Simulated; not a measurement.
# Si3N4: relaxing the atoms, part 2 of 2

Aim: for Si3N4, 6 runs in a chain (relaxing the atoms).

DFT LDA, scalar-relativistic, plane waves, PAW. The steps go on from the part before.

### 3 Relaxing the atoms

A COD entry behind a cell of this session may itself be a prediction, so a difference from it is no test against experiment.

Contents of input.yaml:

```yaml
crystal:
  lattice:
    - [0.0, 3.761485, 3.761485]
    - [3.761485, 0.0, 3.761485]
    - [3.761485, 3.761485, 0.0]
  atoms:
    - { symbol: Si, position: [0.125, 0.125, 0.125] }
    - { symbol: Si, position: [0.625, 0.125, 0.125] }
    - { symbol: Si, position: [0.125, 0.125, 0.625] }
    - { symbol: Si, position: [0.125, 0.625, 0.125] }
    - { symbol: Si, position: [0.5, 0.5, 0.5] }
    - { symbol: Si, position: [0.75, 0.75, 0.75] }
    - { symbol: "N", position: [0.8824, 0.8824, 0.8824] }
    - { symbol: "N", position: [0.8972, 0.3676, 0.3676] }
    - { symbol: "N", position: [0.8824, 0.8824, 0.3528] }
    - { symbol: "N", position: [0.3676, 0.8972, 0.3676] }
    - { symbol: "N", position: [0.3528, 0.8824, 0.8824] }
    - { symbol: "N", position: [0.3676, 0.3676, 0.3676] }
    - { symbol: "N", position: [0.8824, 0.3528, 0.8824] }
    - { symbol: "N", position: [0.3676, 0.3676, 0.8972] }
scf:
  occupations: { method: fixed }
output:
  forces: true
  stress: true
  eigenvalues: true
kpoints:
  mp_grid: { grid: [5, 5, 5] }
hamiltonian:
  xc: lda
relax:
  f_tol: 0.003
  max_steps: 60
```

On the command line:

```console
$ dft run input.yaml --threads 8 --pin off --max-ram 32768MiB --backend cpu --events-out ev --progress --plain --runs-dir out
```

What it wrote (excerpt; [...] marks lines left out):

```text
Warning: output.stress: scf.convergence.dr2_threshold = 9e-9 eV (the default of a walk held to its f_tol) is looser than the 1.4e-9 eV advised for a printed stress (1e-10 eV for each atom of the cell: 14). What an SCF threshold leaves in a stress goes as its square root, and in the free [...]
Warning: RAYON_NUM_THREADS=8 ignored (pool sized by the plan → 8); use --threads N
[...]
Pseudopotentials: kind: paw
Pseudopotential: Si, paw, valence charge 4, recommended cutoff 420 eV (normal), Si.paw
Pseudopotential: N, paw, valence charge 5, recommended cutoff 420 eV (normal), N.paw
Functional definition: SPW92
[...]
Crystal: 14 atoms, lattice volume = 106.441 Å³
Basis set: ecut = 420 eV, 2085 PW (Γ)
Bands: 46, of which v1, the nominal top of the filled ones, is band 32 counted from 1 (31 counted from 0)
Symmetry: 48 space group operations
Space group: Fd-3m (ITA 227), of the structure as read, at distance tolerance 4.7e-5 Å
k-points: 10 of 125
[...]
--- Band table (eV; the first three rows and the last of 10) ---
[...]
--- Relaxed structure (4 steps of the walk, 4 accepted, 0 SCFs on fresh bases) ---
  F+E_penalty+E_count = -6659.21395742 eV   max|allowed force component| = 5.838e-5 eV/Å
  atoms:
    - { symbol: Si, position: [0.125, 0.125, 0.125] }
    - { symbol: Si, position: [0.625, 0.125, 0.125] }
    - { symbol: Si, position: [0.125, 0.125, 0.625] }
    - { symbol: Si, position: [0.125, 0.625, 0.125] }
    - { symbol: Si, position: [0.5, 0.5, 0.5] }
    - { symbol: Si, position: [0.75, 0.75, 0.75] }
    - { symbol: N, position: [0.8820972394190467, 0.8820972394190467, 0.8820972394190467] }
    - { symbol: N, position: [0.8962917182571402, 0.3679027605809533, 0.3679027605809533] }
    - { symbol: N, position: [0.8820972394190467, 0.8820972394190467, 0.35370828174285984] }
    - { symbol: N, position: [0.3679027605809533, 0.8962917182571402, 0.3679027605809533] }
    - { symbol: N, position: [0.35370828174285984, 0.8820972394190467, 0.8820972394190467] }
    - { symbol: N, position: [0.3679027605809533, 0.3679027605809533, 0.3679027605809533] }
    - { symbol: N, position: [0.8820972394190467, 0.35370828174285984, 0.8820972394190467] }
    - { symbol: N, position: [0.3679027605809533, 0.3679027605809533, 0.8962917182571402] }
```

Run time: 1.7 s. Hardware: 8 threads of Intel Xeon Platinum 8488C (Sapphire Rapids), shared host; peak memory 0.59 GiB.

The steps of the relaxation:

```
step  energy from step 1 (eV/cell)  largest force component (eV/Å)
   1                        0.0000                          0.1322
   2                       -0.0027                          0.0647
   3                       -0.0036                          0.0001
   4                       -0.0036                          0.0001
```

Step 1 is the start.

### 4 Relaxing the atoms

Changes to input.yaml since step 3:

```diff
@@ -2,5 +2,5 @@
   lattice:
-    - [0.0, 3.761485, 3.761485]
-    - [3.761485, 0.0, 3.761485]
-    - [3.761485, 3.761485, 0.0]
+    - [0.0, 3.7998675, 3.7998675]
+    - [3.7998675, 0.0, 3.7998675]
+    - [3.7998675, 3.7998675, 0.0]
   atoms:
```

On the command line:

```console
$ dft run input.yaml --threads 8 --pin off --max-ram 32768MiB --backend cpu --events-out ev --progress --plain --runs-dir out
```

What it wrote (excerpt; [...] marks lines left out):

```text
Warning: output.stress: scf.convergence.dr2_threshold = 9e-9 eV (the default of a walk held to its f_tol) is looser than the 1.4e-9 eV advised for a printed stress (1e-10 eV for each atom of the cell: 14). What an SCF threshold leaves in a stress goes as its square root, and in the free [...]
Warning: RAYON_NUM_THREADS=8 ignored (pool sized by the plan → 8); use --threads N
[...]
[... 4 set-up lines as earlier in the session ...]
[...]
Crystal: 14 atoms, lattice volume = 109.733 Å³
Basis set: ecut = 420 eV, 2109 PW (Γ)
Bands: 46, of which v1, the nominal top of the filled ones, is band 32 counted from 1 (31 counted from 0)
[... 1 set-up line as earlier in the session ...]
Space group: Fd-3m (ITA 227), of the structure as read, at distance tolerance 4.8e-5 Å
k-points: 10 of 125
[...]
--- Band table (eV; the first three rows and the last of 10) ---
[...]
--- Relaxed structure (4 steps of the walk, 4 accepted, 0 SCFs on fresh bases) ---
  F+E_penalty+E_count = -6659.58863640 eV   max|allowed force component| = 6.548e-5 eV/Å
  atoms:
    - { symbol: Si, position: [0.125, 0.125, 0.125] }
    - { symbol: Si, position: [0.625, 0.125, 0.125] }
    - { symbol: Si, position: [0.125, 0.125, 0.625] }
    - { symbol: Si, position: [0.125, 0.625, 0.125] }
    - { symbol: Si, position: [0.5, 0.5, 0.5] }
    - { symbol: Si, position: [0.75, 0.75, 0.75] }
    - { symbol: N, position: [0.8822411005367168, 0.8822411005367168, 0.8822411005367168] }
    - { symbol: N, position: [0.8967233016101503, 0.3677588994632832, 0.3677588994632832] }
    - { symbol: N, position: [0.8822411005367168, 0.8822411005367168, 0.35327669838984943] }
    - { symbol: N, position: [0.3677588994632832, 0.8967233016101503, 0.3677588994632832] }
    - { symbol: N, position: [0.35327669838984943, 0.8822411005367168, 0.8822411005367169] }
    - { symbol: N, position: [0.3677588994632832, 0.3677588994632832, 0.3677588994632832] }
    - { symbol: N, position: [0.8822411005367168, 0.35327669838984943, 0.8822411005367169] }
    - { symbol: N, position: [0.3677588994632832, 0.3677588994632832, 0.8967233016101503] }
```

It took 1.6 s on 8 threads of Intel Xeon Platinum 8488C (Sapphire Rapids), shared host; peak memory 0.6 GiB.

Step by step:

| step | E - E(step 1) (eV/cell) | largest force component (eV/Å) |
| --- | --- | --- |
| 1 | 0.0000 | 0.0648 |
| 2 | -0.0007 | 0.0318 |
| 3 | -0.0009 | 0.0001 |
| 4 | -0.0009 | 0.0001 |

Step 1 is the start.

### 5 Relaxing the atoms

Changes to input.yaml since step 4:

```diff
@@ -2,5 +2,5 @@
   lattice:
-    - [0.0, 3.7998675, 3.7998675]
-    - [3.7998675, 0.0, 3.7998675]
-    - [3.7998675, 3.7998675, 0.0]
+    - [0.0, 3.83825, 3.83825]
+    - [3.83825, 0.0, 3.83825]
+    - [3.83825, 3.83825, 0.0]
   atoms:
@@ -26,2 +26,6 @@
   eigenvalues: true
+  write_density: true
+  write_potential: true
+  elf: true
+  volumetric_format: npy
 kpoints:
```

On the command line:

```console
$ dft run input.yaml --threads 8 --pin off --max-ram 32768MiB --backend cpu --events-out ev --progress --plain --runs-dir out
```

What it wrote (excerpt; [...] marks lines left out):

```text
Warning: output.stress: scf.convergence.dr2_threshold = 9e-9 eV (the default of a walk held to its f_tol) is looser than the 1.4e-9 eV advised for a printed stress (1e-10 eV for each atom of the cell: 14). What an SCF threshold leaves in a stress goes as its square root, and in the free [...]
Warning: RAYON_NUM_THREADS=8 ignored (pool sized by the plan → 8); use --threads N
[...]
[... 4 set-up lines as earlier in the session ...]
[...]
Crystal: 14 atoms, lattice volume = 113.091 Å³
Basis set: ecut = 420 eV, 2229 PW (Γ)
Bands: 46, of which v1, the nominal top of the filled ones, is band 32 counted from 1 (31 counted from 0)
[... 2 set-up lines as earlier in the session ...]
k-points: 10 of 125
[...]
  F+E_penalty+E_count = -6659.73616056 eV   max|allowed force component| = 1.387e-3 eV/Å
  atoms:
    - { symbol: Si, position: [0.12499999999999999, 0.12499999999999999, 0.12499999999999999] }
    - { symbol: Si, position: [0.6249999999999999, 0.125, 0.125] }
    - { symbol: Si, position: [0.12499999999999999, 0.12499999999999999, 0.6249999999999999] }
    - { symbol: Si, position: [0.125, 0.6249999999999999, 0.125] }
    - { symbol: Si, position: [0.49999999999999994, 0.49999999999999994, 0.49999999999999994] }
    - { symbol: Si, position: [0.7499999999999999, 0.7499999999999999, 0.7499999999999999] }
    - { symbol: N, position: [0.8823999999999999, 0.8823999999999999, 0.8823999999999999] }
    - { symbol: N, position: [0.8972, 0.3675999999999999, 0.3675999999999999] }
    - { symbol: N, position: [0.8823999999999999, 0.8823999999999999, 0.3528] }
    - { symbol: N, position: [0.3675999999999999, 0.8972, 0.3675999999999999] }
    - { symbol: N, position: [0.3528, 0.8823999999999999, 0.8823999999999999] }
    - { symbol: N, position: [0.3675999999999999, 0.3675999999999999, 0.3675999999999999] }
    - { symbol: N, position: [0.8823999999999999, 0.3528, 0.8823999999999999] }
    - { symbol: N, position: [0.3675999999999999, 0.3675999999999999, 0.8972] }
```

Wall time 1 s (8 threads of Intel Xeon Platinum 8488C (Sapphire Rapids), shared host); peak memory 0.61 GiB.

Step by step:

```
step  E - E(step 1) (eV/cell)  largest force component (eV/Å)
   1                   0.0000                          0.0014
   2                   0.0000                          0.0014
```

Step 1 is the start.

Density in a lattice plane of the grid's cell (edges 5.43 and 5.43 Å, at 0.353 of the third edge), which holds N.

Ten even steps from '0' (0.12 e/Å³) to '9' (3.67 e/Å³):
```
100012489974100012478863
310001379996310001379996
410000137997410000147998
420000013565310000014687
310000001233210000001234
110000000011110000000011
000000000000100000000000
000000000000000000000000
000001111110000001111110
000012343321000011234321
210012478753100011357864
410012489985210001258997
631001258997310000136999
631000125787410000013688
421000012344310000001244
211000000122110000000012
110000000001100000000000
000001111000000000000000
000011232210000001111110
000012466531000011344321
```
Columns run along the first of these edges and rows up along the second, over one cell in 24 and 20 even steps from the bottom left corner. Atoms in the plane (fractional): N at (0.90, 0.37), N at (0.37, 0.37), N at (0.88, 0.88), N at (0.37, 0.90).

ELF in the same plane.

Values, 12 rows by 12 columns:
```
0.82 0.34 0.48 0.83 0.25 0.44 0.82 0.34 0.47 0.83 0.33 0.49
0.77 0.51 0.15 0.64 0.70 0.51 0.79 0.50 0.15 0.65 0.65 0.33
0.83 0.55 0.09 0.13 0.66 0.85 0.84 0.55 0.09 0.13 0.65 0.83
0.66 0.37 0.10 0.09 0.21 0.56 0.73 0.46 0.15 0.09 0.15 0.47
0.24 0.22 0.37 0.53 0.54 0.43 0.21 0.23 0.46 0.55 0.50 0.34
0.55 0.24 0.66 0.83 0.79 0.84 0.62 0.21 0.73 0.84 0.79 0.82
0.80 0.35 0.48 0.81 0.33 0.63 0.84 0.43 0.56 0.85 0.51 0.44
0.67 0.55 0.21 0.67 0.50 0.33 0.79 0.54 0.21 0.66 0.70 0.25
0.80 0.59 0.17 0.23 0.67 0.81 0.83 0.53 0.09 0.13 0.64 0.83
0.66 0.38 0.16 0.17 0.21 0.48 0.66 0.37 0.10 0.09 0.15 0.48
0.24 0.23 0.38 0.59 0.55 0.35 0.24 0.22 0.37 0.55 0.51 0.34
0.55 0.24 0.66 0.80 0.67 0.80 0.55 0.24 0.66 0.83 0.77 0.82
```
Columns run along the first of these edges and rows up along the second, over one cell in 12 and 12 even steps from the bottom left corner. Atoms in the plane (fractional): N at (0.90, 0.37), N at (0.37, 0.37), N at (0.88, 0.88), N at (0.37, 0.90).

Both are smooth fields of the valence electrons: close to the nuclei they are not physical.

Maxima of ELF outside the ion cores: 0.91 on the N–Si line, 0.8 Å from N.

### 6 Relaxing the atoms

Changes to input.yaml since step 5:

```diff
@@ -2,5 +2,5 @@
   lattice:
-    - [0.0, 3.83825, 3.83825]
-    - [3.83825, 0.0, 3.83825]
-    - [3.83825, 3.83825, 0.0]
+    - [0.0, 3.8766325, 3.8766325]
+    - [3.8766325, 0.0, 3.8766325]
+    - [3.8766325, 3.8766325, 0.0]
   atoms:
@@ -26,6 +26,2 @@
   eigenvalues: true
-  write_density: true
-  write_potential: true
-  elf: true
-  volumetric_format: npy
 kpoints:
```

On the command line:

```console
$ dft run input.yaml --threads 8 --pin off --max-ram 32768MiB --backend cpu --events-out ev --progress --plain --runs-dir out
```

What it wrote (excerpt; [...] marks lines left out):

```text
Warning: output.stress: scf.convergence.dr2_threshold = 9e-9 eV (the default of a walk held to its f_tol) is looser than the 1.4e-9 eV advised for a printed stress (1e-10 eV for each atom of the cell: 14). What an SCF threshold leaves in a stress goes as its square root, and in the free [...]
Warning: RAYON_NUM_THREADS=8 ignored (pool sized by the plan → 8); use --threads N
[...]
[... 4 set-up lines as earlier in the session ...]
[...]
Crystal: 14 atoms, lattice volume = 116.518 Å³
Basis set: ecut = 420 eV, 2229 PW (Γ)
Bands: 46, of which v1, the nominal top of the filled ones, is band 32 counted from 1 (31 counted from 0)
[... 1 set-up line as earlier in the session ...]
Space group: Fd-3m (ITA 227), of the structure as read, at distance tolerance 4.9e-5 Å
k-points: 10 of 125
[...]
  atoms:
    - { symbol: Si, position: [0.12499999999999999, 0.12499999999999999, 0.12499999999999999] }
    - { symbol: Si, position: [0.6249999999999999, 0.125, 0.125] }
    - { symbol: Si, position: [0.12499999999999999, 0.12499999999999999, 0.6249999999999999] }
    - { symbol: Si, position: [0.125, 0.6249999999999999, 0.125] }
    - { symbol: Si, position: [0.49999999999999994, 0.49999999999999994, 0.49999999999999994] }
    - { symbol: Si, position: [0.7499999999999999, 0.7499999999999999, 0.7499999999999999] }
    - { symbol: N, position: [0.8825653817474306, 0.8825653817474306, 0.8825653817474306] }
    - { symbol: N, position: [0.8976961452422922, 0.3674346182525691, 0.36743461825256907] }
    - { symbol: N, position: [0.8825653817474306, 0.8825653817474306, 0.35230385475770776] }
    - { symbol: N, position: [0.3674346182525691, 0.8976961452422922, 0.36743461825256907] }
    - { symbol: N, position: [0.35230385475770776, 0.8825653817474306, 0.8825653817474306] }
    - { symbol: N, position: [0.3674346182525691, 0.3674346182525691, 0.3674346182525691] }
    - { symbol: N, position: [0.8825653817474306, 0.35230385475770776, 0.8825653817474306] }
    - { symbol: N, position: [0.3674346182525691, 0.3674346182525691, 0.8976961452422922] }
```

It took 1.8 s on 8 threads of Intel Xeon Platinum 8488C (Sapphire Rapids), shared host; peak memory 0.63 GiB.

Relaxation path:

| step | E - E(step 1) (eV/cell) | largest force component (eV/Å) |
| --- | --- | --- |
| 1 | 0.0000 | 0.0586 |
| 2 | -0.0007 | 0.0290 |
| 3 | -0.0009 | 0.0001 |
| 4 | -0.0009 | 0.0001 |

Step 1 is the start.

### 7 Relaxing the atoms

Changes to input.yaml since step 6:

```diff
@@ -2,5 +2,5 @@
   lattice:
-    - [0.0, 3.8766325, 3.8766325]
-    - [3.8766325, 0.0, 3.8766325]
-    - [3.8766325, 3.8766325, 0.0]
+    - [0.0, 3.915015, 3.915015]
+    - [3.915015, 0.0, 3.915015]
+    - [3.915015, 3.915015, 0.0]
   atoms:
```

On the command line:

```console
$ dft run input.yaml --threads 8 --pin off --max-ram 32768MiB --backend cpu --events-out ev --progress --plain --runs-dir out
```

What it wrote (excerpt; [...] marks lines left out):

```text
Warning: output.stress: scf.convergence.dr2_threshold = 9e-9 eV (the default of a walk held to its f_tol) is looser than the 1.4e-9 eV advised for a printed stress (1e-10 eV for each atom of the cell: 14). What an SCF threshold leaves in a stress goes as its square root, and in the free [...]
Warning: RAYON_NUM_THREADS=8 ignored (pool sized by the plan → 8); use --threads N
[...]
[... 4 set-up lines as earlier in the session ...]
[...]
Crystal: 14 atoms, lattice volume = 120.014 Å³
Basis set: ecut = 420 eV, 2397 PW (Γ)
Bands: 46, of which v1, the nominal top of the filled ones, is band 32 counted from 1 (31 counted from 0)
[... 2 set-up lines as earlier in the session ...]
k-points: 10 of 125
[...]
--- Relaxed structure (4 steps of the walk, 4 accepted, 0 SCFs on fresh bases) ---
  F+E_penalty+E_count = -6659.42244184 eV   max|allowed force component| = 2.131e-4 eV/Å
  atoms:
    - { symbol: Si, position: [0.125, 0.125, 0.125] }
    - { symbol: Si, position: [0.625, 0.125, 0.125] }
    - { symbol: Si, position: [0.125, 0.125, 0.625] }
    - { symbol: Si, position: [0.125, 0.625, 0.125] }
    - { symbol: Si, position: [0.5, 0.5, 0.5] }
    - { symbol: Si, position: [0.75, 0.75, 0.75] }
    - { symbol: N, position: [0.8827489852833165, 0.8827489852833165, 0.8827489852833165] }
    - { symbol: N, position: [0.8982469558499496, 0.36725101471668353, 0.3672510147166834] }
    - { symbol: N, position: [0.8827489852833165, 0.8827489852833165, 0.3517530441500504] }
    - { symbol: N, position: [0.36725101471668353, 0.8982469558499496, 0.3672510147166834] }
    - { symbol: N, position: [0.3517530441500504, 0.8827489852833165, 0.8827489852833166] }
    - { symbol: N, position: [0.36725101471668353, 0.36725101471668353, 0.36725101471668353] }
    - { symbol: N, position: [0.8827489852833165, 0.3517530441500504, 0.8827489852833166] }
    - { symbol: N, position: [0.36725101471668353, 0.36725101471668353, 0.8982469558499496] }
```

Wall time 1.8 s (8 threads of Intel Xeon Platinum 8488C (Sapphire Rapids), shared host); peak memory 0.63 GiB.

Step by step:

```csv
step,energy from step 1 (eV/cell),largest force component (eV/Å)
1,0.0000,0.1149
2,-0.0028,0.0574
3,-0.0038,0.0002
4,-0.0038,0.0002
```

Step 1 is the start.

### 8 Summary of results

The summary covers parts 1 to 2.

| step | volume (Å³/atom) | pressure (GPa) | energy above the lowest (meV/atom) | gap on the mesh (eV) | time |
| --- | --- | --- | --- | --- | --- |
| 2 | 7.37 | 38.0 | 82.0 | 3.76 | 1.7 s |
| 3 | 7.60 | 24.4 | 37.3 | 3.64 | 1.7 s |
| 4 | 7.84 | 12.4 | 10.5 | 3.52 | 1.6 s |
| 5 | 8.08 | 1.9 | 0.0 | 3.39 | 1 s |
| 6 | 8.32 | -7.4 | 4.4 | 3.27 | 1.8 s |
| 7 | 8.57 | -15.5 | 22.4 | 3.16 | 1.8 s |

**Reading.** The values hold for the settings typed; their convergence was not tested in this session.

The gaps are Kohn-Sham values of a semilocal functional, not quasiparticle or optical gaps. Such gaps usually fall short of the measured ones.
